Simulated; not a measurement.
# BN: energy over two strains, part 2 of 4

A grid of calculations on BN (Fmm2, No. 42; 2 atoms in the cell), to see where the energy is lowest and how it rises around there.

DFT LDA+D3(BJ), scalar-relativistic, plane waves, PAW. Earlier steps stand in the parts before.

## (4) Second relaxation

Input file input.yaml:

```yaml
crystal:
  lattice:
    - [0.0, 3.0280672763, 2.1455754373]
    - [1.2426658108, 0.0, 2.1455754373]
    - [1.2426658108, 3.0280672763, 0.0]
  atoms:
    - { symbol: B, position: [0.0002266863, 0.0002266863, 0.9997733137] }
    - { symbol: "N", position: [0.6664733037, 0.6664733037, 0.3335266963] }
basis:
  ecutwfc: 520.0
kpoints:
  mp_grid: { grid: [12, 12, 12] }
hamiltonian:
  xc: lda
  pseudopotentials: { kind: paw, paw: { folder: soft_1 } }
  dispersion: d3bj
scf:
  occupations: { method: gaussian, width: 0.02 }
output:
  forces: true
  stress: true
  eigenvalues: true
  write_density: true
  write_potential: true
  elf: true
  volumetric_format: npy
relax:
  adjacent_minimum: "off"
  f_tol: 0.005
  max_steps: 80
  cell: { stress_tol: 0.05 }
```

Command:

```sh
> dft run input.yaml --threads 1 --pin off --max-ram 2048MiB --backend cpu --events-out ev --progress --plain --runs-dir out
```

Output:

```text
Warning: <dir> the record states the generating functional pbe (its physics header spells it `PBE`), which answers neither for hamiltonian.xc's functional nor for the lda family's — results may be inconsistent (PPs are generated against a specific XC)
Warning: <dir> the record states the generating functional pbe (its physics header spells it `PBE`), which answers neither for hamiltonian.xc's functional nor for the lda family's — results may be inconsistent (PPs are generated against a specific XC)
Warning: the engine holds no damping parameters fitted to this dispersion correction and functional, so the run takes those fitted to pbe (hamiltonian.dispersion, under Limitations)
Warning: RAYON_NUM_THREADS=1 ignored (pool sized by the plan → 1); use --threads N
Engine: dft, x86_64-unknown-linux-gnu
Pseudopotentials: kind: paw
Pseudopotential: B, paw, valence charge 3, recommended cutoff 420 eV (normal), <dir>
Pseudopotential: N, paw, valence charge 5, recommended cutoff 420 eV (normal), <dir>
Functional definition: SPW92
  exchange = slater_x
  correlation = pw_c
Crystal: 2 atoms, lattice volume = 16.147 Å³
Basis set: ecut = 520 eV, 417 PW (Γ)
Bands: 8, of which v1, the nominal top of the filled ones, is band 4 counted from 1 (3 counted from 0)
Symmetry: 4 space group operations
Space group: Fmm2 (ITA 42), of the structure as read, at distance tolerance 2.5e-5 Å
k-points: 280 of 1728 (time reversal used)
Non-local potential: B, projectors of the file, l = 0: 2, l = 1: 2, l = 2: 1
Non-local potential: N, projectors of the file, l = 0: 2, l = 1: 2, l = 2: 1
PAW form: soft (Blöchl's): semilocal exchange-correlation on the pseudo side does not see the compensation charge
PAW frozen core: B, regenerated for the run's functional, and the local potential with it (the file was generated under x = pbe(κ = 0.804, μ = 0.2195149727645171), c = pbe(β = 0.06672455060314922))
PAW frozen core: N, regenerated for the run's functional, and the local potential with it (the file was generated under x = pbe(κ = 0.804, μ = 0.2195149727645171), c = pbe(β = 0.06672455060314922))
PAW one-centre angular grid: B, 110 points (default); XC on 64 Gauss nodes
PAW one-centre angular grid: N, 110 points (default); XC on 64 Gauss nodes
Initial density: superposition of atomic densities (chi_scale 0.1, normalization cell, long waves kept (reshape's long-wave potential 0.00 eV rms))
Initial wavefunctions: pseudopotential atomic-orbital guess
Functional: x = slater, c = lda
SCF iter   1: F=—  HF=-528.090675 eV  |F-HF|=—  |Δ(HF+E_count)|=         —  Δρ=1.56e-1  dr2=3.72e0  ethr=3.10e-3  ⟨swp⟩=4.6  Hψ=15327  notcnv=0
preconditioner: auto → none  [insulator: Δε(μ)=4.586 eV  Ē_g=20.144 eV  σ=0.020 eV  W_gap=1.00  n_scr=2 (ndim 8)  ℏωp=26.1 eV  f_vac=0.000  D(μ)=0.00/eV (n_scr^D=0)  ε∞_Penn≈2.7]
SCF iter   2: F=—  HF=-526.814444 eV  |F-HF|=—  |Δ(HF+E_count)|=    1.28e0  Δρ=7.35e-2  dr2=4.73e-1  ethr=3.10e-3  ⟨swp⟩=3.0  Hψ=7501  notcnv=0
SCF iter   3: F=—  HF=-526.674861 eV  |F-HF|=—  |Δ(HF+E_count)|=   1.40e-1  Δρ=2.36e-2  dr2=5.09e-2  ethr=3.10e-3  ⟨swp⟩=2.3  Hψ=5087  notcnv=0
SCF iter   4: F=—  HF=-526.661623 eV  |F-HF|=—  |Δ(HF+E_count)|=   1.32e-2  Δρ=8.87e-3  dr2=7.04e-3  ethr=6.36e-4  ⟨swp⟩=1.6  Hψ=3926  notcnv=0
SCF iter   5: F=—  HF=-526.659800 eV  |F-HF|=—  |Δ(HF+E_count)|=   1.82e-3  Δρ=1.39e-3  dr2=1.63e-4  ethr=8.80e-5  ⟨swp⟩=3.1  Hψ=4558  notcnv=0
SCF iter   6: F=—  HF=-526.659770 eV  |F-HF|=—  |Δ(HF+E_count)|=   2.92e-5  Δρ=1.65e-4  dr2=2.41e-6  ethr=2.04e-6  ⟨swp⟩=1.9  Hψ=3164  notcnv=0
SCF iter   7: F=—  HF=-526.659770 eV  |F-HF|=—  |Δ(HF+E_count)|=   5.98e-7  Δρ=6.17e-6  dr2=3.38e-9  ethr=1.25e-9  ⟨swp⟩=6.8  Hψ=14892  notcnv=0
SCF iter   8: F=-526.659770 eV  HF=-526.659770 eV  |F-HF|=7.84e-12  |Δ(HF+E_count)|=  2.39e-10  Δρ=3.47e-7  dr2=1.25e-11  ethr=4.23e-11  ⟨swp⟩=4.5  Hψ=10170  notcnv=0
SCF 1 converged in 8 iterations: F = -526.659770 eV  dr2 = 1.25e-11
relax step   1: F+E_penalty+E_count = -526.65976980 eV  Δ(F+E_penalty+E_count) = +0.000e0 eV  max|allowed force component| = 1.560e-4 eV/Å  Δτ_max = 0.0000 Å  P = +0.012 GPa  Ω = 16.147 Å³  (8 SCF iters, accepted)
Initial density: handed on by an earlier stage of this run
Initial wavefunctions: pseudopotential atomic-orbital guess (no wavefunctions were taken with the density)
iter 1 solved again at ethr=4.72e-8 eV; its pass at ethr=3.10e-3 eV (dr2=3.77e-6 eV) is discarded
SCF iter   1: F=—  HF=-526.659770 eV  |F-HF|=—  |Δ(HF+E_count)|=         —  Δρ=5.71e-7  dr2=3.23e-11  ethr=4.72e-8  ⟨swp⟩=3.3  Hψ=21571  notcnv=0
eigensolver tolerance schedule: the retry pair's looser diagonalisation over-reported the residual by 116989.01 of it (diagonalisation noise at an unbounded share of the residual, at the tolerance the schedule requests for it); recorded, not acted on — ethr = c·dr2/N_el stays at c = 1.0e-1
preconditioner: auto → none  [insulator: Δε(μ)=2.846 eV  Ē_g=18.973 eV  σ=0.020 eV  W_gap=1.00  n_scr=2 (ndim 8)  ℏωp=26.1 eV  f_vac=0.000  D(μ)=0.00/eV (n_scr^D=0)  ε∞_Penn≈2.9]
SCF iter   2: F=—  HF=-526.659770 eV  |F-HF|=—  |Δ(HF+E_count)|=   5.37e-8  Δρ=2.66e-7  dr2=9.20e-12  ethr=1.00e-12  ⟨swp⟩=4.5  Hψ=11984  notcnv=0
SCF iter   3: F=-526.659770 eV  HF=-526.659770 eV  |F-HF|=9.09e-13  |Δ(HF+E_count)|=  2.05e-12  Δρ=1.21e-7  dr2=1.75e-12  ethr=1.00e-12  ⟨swp⟩=3.9  Hψ=8539  notcnv=0
SCF 2 converged in 3 iterations: F = -526.659770 eV  dr2 = 1.75e-12
relax step   2: F+E_penalty+E_count = -526.65976980 eV  Δ(F+E_penalty+E_count) = -3.524e-12 eV  max|allowed force component| = 1.598e-4 eV/Å  Δτ_max = 0.0000 Å  P = +0.012 GPa  Ω = 16.147 Å³  stress off target by 1.63e-2 GPa  SCF on the basis re-selected at this cell (its energy is not comparable with the rows above)  (3 SCF iters)
basis re-selected at this cell: Δ(F+E_penalty+E_count) = -3.524e-12 eV, ΔP = +0.000 GPa vs the last step (what re-selecting the basis moved, of the pressure what is left beyond the Pulay correction that the steps carried, after the strain that the cell walked since its last selection, with what the two solves' SCF thresholds leave and, on support functions, any second-order correction that the steps lacked; it is no measure of the basis error at this ecutwfc). This SCF's stress stands 1.63e-2 GPa from its target on what of the cell is left free (relax.cell.stress_tol is 5.00e-2 GPa) and its largest allowed force component is 1.60e-4 eV/Å (relax.f_tol is 5.00e-3 eV/Å): within both
SCF converged after 3 iterations
Free energy (F): -526.659770 eV
Harris-Foulkes:  -526.659770 eV  (|F-HF|=9.09e-13)
Internal energy: -526.659770 eV  (E = F + TS)
E sigma→0 (E₀):  -526.659770 eV
Fermi energy:    7.446399 eV
--- Per-component energies (eV) ---
  E_band       = -11.853076
  E_kinetic    = 182.472100
  E_local      = -288.832415  (includes V_loc(G=0)·N_el)
  E_nonlocal   = 45.307449
  E_hartree    = 93.953177
  E_xc         = -91.301576
  E_vxc        = -113.217306  (∫ρ·V_xc dr)
  E_paw        = -192.140022  (= ΣΔE_a)
  E_vpaw       = -25.489225  (= ΣTr[D̂ρ^β])
  E_aug_tail   = -0.000046  (compensation charges beyond the density's cutoff)
  E_ewald      = -275.923261
  E_disp       = -0.321054  (pairwise vdW)
  E_core_change = 0.125878  (= ΣΔE_core)
  E_smearing   = -0.000000  (= −TS)
  E_closure    = 0.000000  (closes the sum)
  Σ components = -526.659770   (vs F -526.659770, Δ=0.00e0)
--- Forces (eV/Å), atoms counted from 1 ---
  atom   1  B      0.00000000     0.00000000     0.00015983
  atom   2  N      0.00000000     0.00000000    -0.00015980
  max |Σ_I F_I| component: 2.95e-8 eV/Å
--- Stress (GPa, compression-positive) ---
        0.011340       0.000000       0.000000
        0.000000       0.008558       0.000000
        0.000000       0.000000       0.016264
  P = ⅓ Tr σ = 0.0121 GPa (0.121 kbar)
--- Band table (eV; the first three rows and the last of 280) ---
  k-point 0: bands = ["-12.2465", "2.0107", "4.3799", "4.3902", "11.3404", "17.3424", "17.5478", "19.0953"]
  k-point 1: bands = ["-12.0971", "2.0980", "3.8323", "4.1157", "11.6942", "17.4064", "18.0125", "18.5410"]
  k-point 2: bands = ["-11.6574", "2.2717", "2.5340", "3.4672", "12.5885", "17.0908", "17.3084", "19.6442"]
  k-point 279: bands = ["-8.9012", "-3.5549", "1.5174", "5.7934", "12.3330", "15.4683", "18.3138", "20.5266"]
--- Relaxed structure (1 steps of the walk, 1 accepted, 1 SCFs on fresh bases) ---
  F+E_penalty+E_count = -526.65976980 eV   max|allowed force component| = 1.598e-4 eV/Å   (the final SCF, on the basis selected at the relaxed cell)
  cell:  # Å, volume = 16.1471 Å³
    - [0.0, 3.0280672763, 2.1455754373]
    - [1.2426658108, 0.0, 2.1455754373]
    - [1.2426658108, 3.0280672763, 0.0]
  atoms:
    - { symbol: B, position: [0.00022668629999999997, 0.00022668629999999997, 0.9997733137] }
    - { symbol: N, position: [0.6664733037, 0.6664733037, 0.3335266963] }
```

Run time: 7.4 s. Hardware: 1 thread of Intel Xeon 6975P-C (Granite Rapids), shared host; peak memory 0.42 GiB.

Relaxation path:

```csv
step,E - E(step 1) (eV/cell),largest force component (eV/Å),pressure (GPa),volume (Å³)
1,0.0000,0.0002,0.01,16.15
2,0.0000,0.0002,0.01,16.15
```

Step 1 is the start. Step 2 repeats the geometry before it on a plane-wave basis chosen anew for that cell, so its energy need not be comparable with the rows above.

Lengths and angles in the start's conventional setting:

|  | before | after | change |
| --- | --- | --- | --- |
| a (Å) | 2.485 | 2.485 | 0.0 % |
| b (Å) | 6.056 | 6.056 | 0.0 % |
| c (Å) | 4.291 | 4.291 | 0.0 % |
| volume (Å³/atom) | 8.07 | 8.07 | 0.0 % |
| shortest distance (Å) | 1.432 | 1.432 | 0.0 % |
| space group (0.01 Å) | Fmm2 | Fmm2 | same |

The run keeps the 4 symmetry operations of the start, so it could not have lowered the symmetry.

The maps below are laid out on this run's own conventional cell (a, b, c = 2.485, 6.056, 4.291 Å).

Density in a lattice plane of the grid's cell (edges 2.49 and 4.29 Å, at 0.000 of the third edge), which holds B and N.

Values in e/Å³, 12 rows by 6 columns:
```
1.02 0.77 0.41 0.30 0.41 0.77
1.89 1.06 0.32 0.16 0.32 1.06
3.46 2.04 0.56 0.26 0.56 2.04
3.46 3.12 1.04 0.55 1.04 3.10
3.20 2.54 1.34 0.73 1.34 2.56
1.06 1.05 0.96 0.34 0.95 1.04
0.30 0.41 0.77 1.02 0.77 0.41
0.16 0.32 1.06 1.89 1.06 0.32
0.26 0.56 2.04 3.46 2.04 0.56
0.55 1.04 3.10 3.46 3.12 1.04
0.73 1.34 2.56 3.20 2.54 1.34
0.34 0.95 1.04 1.06 1.05 0.96
```
Columns run along the first of these edges and rows up along the second, over one cell in 6 and 12 even steps from the bottom left corner. Atoms in the plane (fractional): B at (0.00, 0.00), B at (0.50, 0.50), N at (0.00, 0.67), N at (0.50, 0.17).

ELF in the same plane.

Ten even steps from ' ' (0.01) to '@' (0.92):
```
    ::--==++======++==--::..
****++==--::......::--==++**
@@@@%%**--..      ..--**%%@@
@@@@%%##++::      ::++##%%@@
****####**==::..::==**####**
..::++####**==::==**####++::
  ::**%%@@%%++--++##@@%%**::
--++%%@@@@%%==..==%%@@@@%%++
##%%@@@@@@**..  ::**@@@@@@%%
####%%%%**--      --**%%%%##
====++==--::..    ::--==++==
....::--==++******++==--::..
    ..--**%%@@@@@@%%**--..  
    ::++##%%@@@@@@%%##++::  
..::==**####******####**==::
::==**####++::..::++####**==
--++##@@%%**::  ::**%%@@%%++
..==%%@@@@%%++--++%%@@@@%%==
  ::**@@@@@@%%##%%@@@@@@**..
    --**%%%%######%%%%**--  
```
Columns run along the first of these edges and rows up along the second, over one cell in 14 and 20 even steps from the bottom left corner. Atoms in the plane (fractional): B at (0.00, 0.00), B at (0.50, 0.50), N at (0.00, 0.67), N at (0.50, 0.17).

Both are smooth fields of the valence electrons: close to the nuclei they are not physical.

Outside the cores ELF peaks at 0.93 on the N–B line, 0.7 Å from N.

## (5) Reference run

Changes to input.yaml since step 4:

```diff
@@ -17,3 +17,3 @@
 scf:
-  occupations: { method: gaussian, width: 0.02 }
+  occupations: { method: gaussian, width: 0.05 }
 output:
@@ -22,10 +22 @@
   eigenvalues: true
-  write_density: true
-  write_potential: true
-  elf: true
-  volumetric_format: npy
-relax:
-  adjacent_minimum: "off"
-  f_tol: 0.005
-  max_steps: 80
-  cell: { stress_tol: 0.05 }
```

Command:

```sh
> dft run input.yaml --threads 1 --pin off --max-ram 2048MiB --backend cpu --events-out ev --progress --plain --runs-dir out
```

Output, cut to the lines that bear on the results:

```text
[...]
SCF converged after 8 iterations
Free energy (F): -526.659770 eV
[...]
E sigma→0 (E₀):  -526.659770 eV
Fermi energy:    7.446653 eV
[...]
--- Forces (eV/Å), atoms counted from 1 ---
  atom   1  B      0.00000000     0.00000000     0.00015685
  atom   2  N      0.00000000     0.00000000    -0.00015460
[...]
--- Stress (GPa, compression-positive) ---
        0.011294       0.000000       0.000000
        0.000000       0.008565       0.000000
        0.000000       0.000000       0.016172
  P = ⅓ Tr σ = 0.0120 GPa (0.120 kbar)
--- Band table (eV; the first three rows and the last of 280) ---
  k-point 0: bands = ["-12.2465", "2.0107", "4.3799", "4.3902", "11.3404", "17.3424", "17.5478", "19.0953"]
[...]
```

It took 4 s on 1 thread of Intel Xeon 6975P-C (Granite Rapids), shared host; peak memory 0.41 GiB.

## (6) Setting up the map

The energy is mapped over two homogeneous strains (x along [1 0 0], y along [0 1 0], z along [0 0 1] of the conventional cell).

- strain +e along x and -e along y: 7 values from −11.0 to 11.0 %
- strain +e along z and -e/2 along x and y: 7 values from −15 to 15 %

Relaxed at each point: the atoms inside the fixed cell. Energies count from the relaxed crystal. Points are written as (first, second).

Below, 8 of the grid's runs; all are launched alike.

(Part 2 of 4 ends here.)
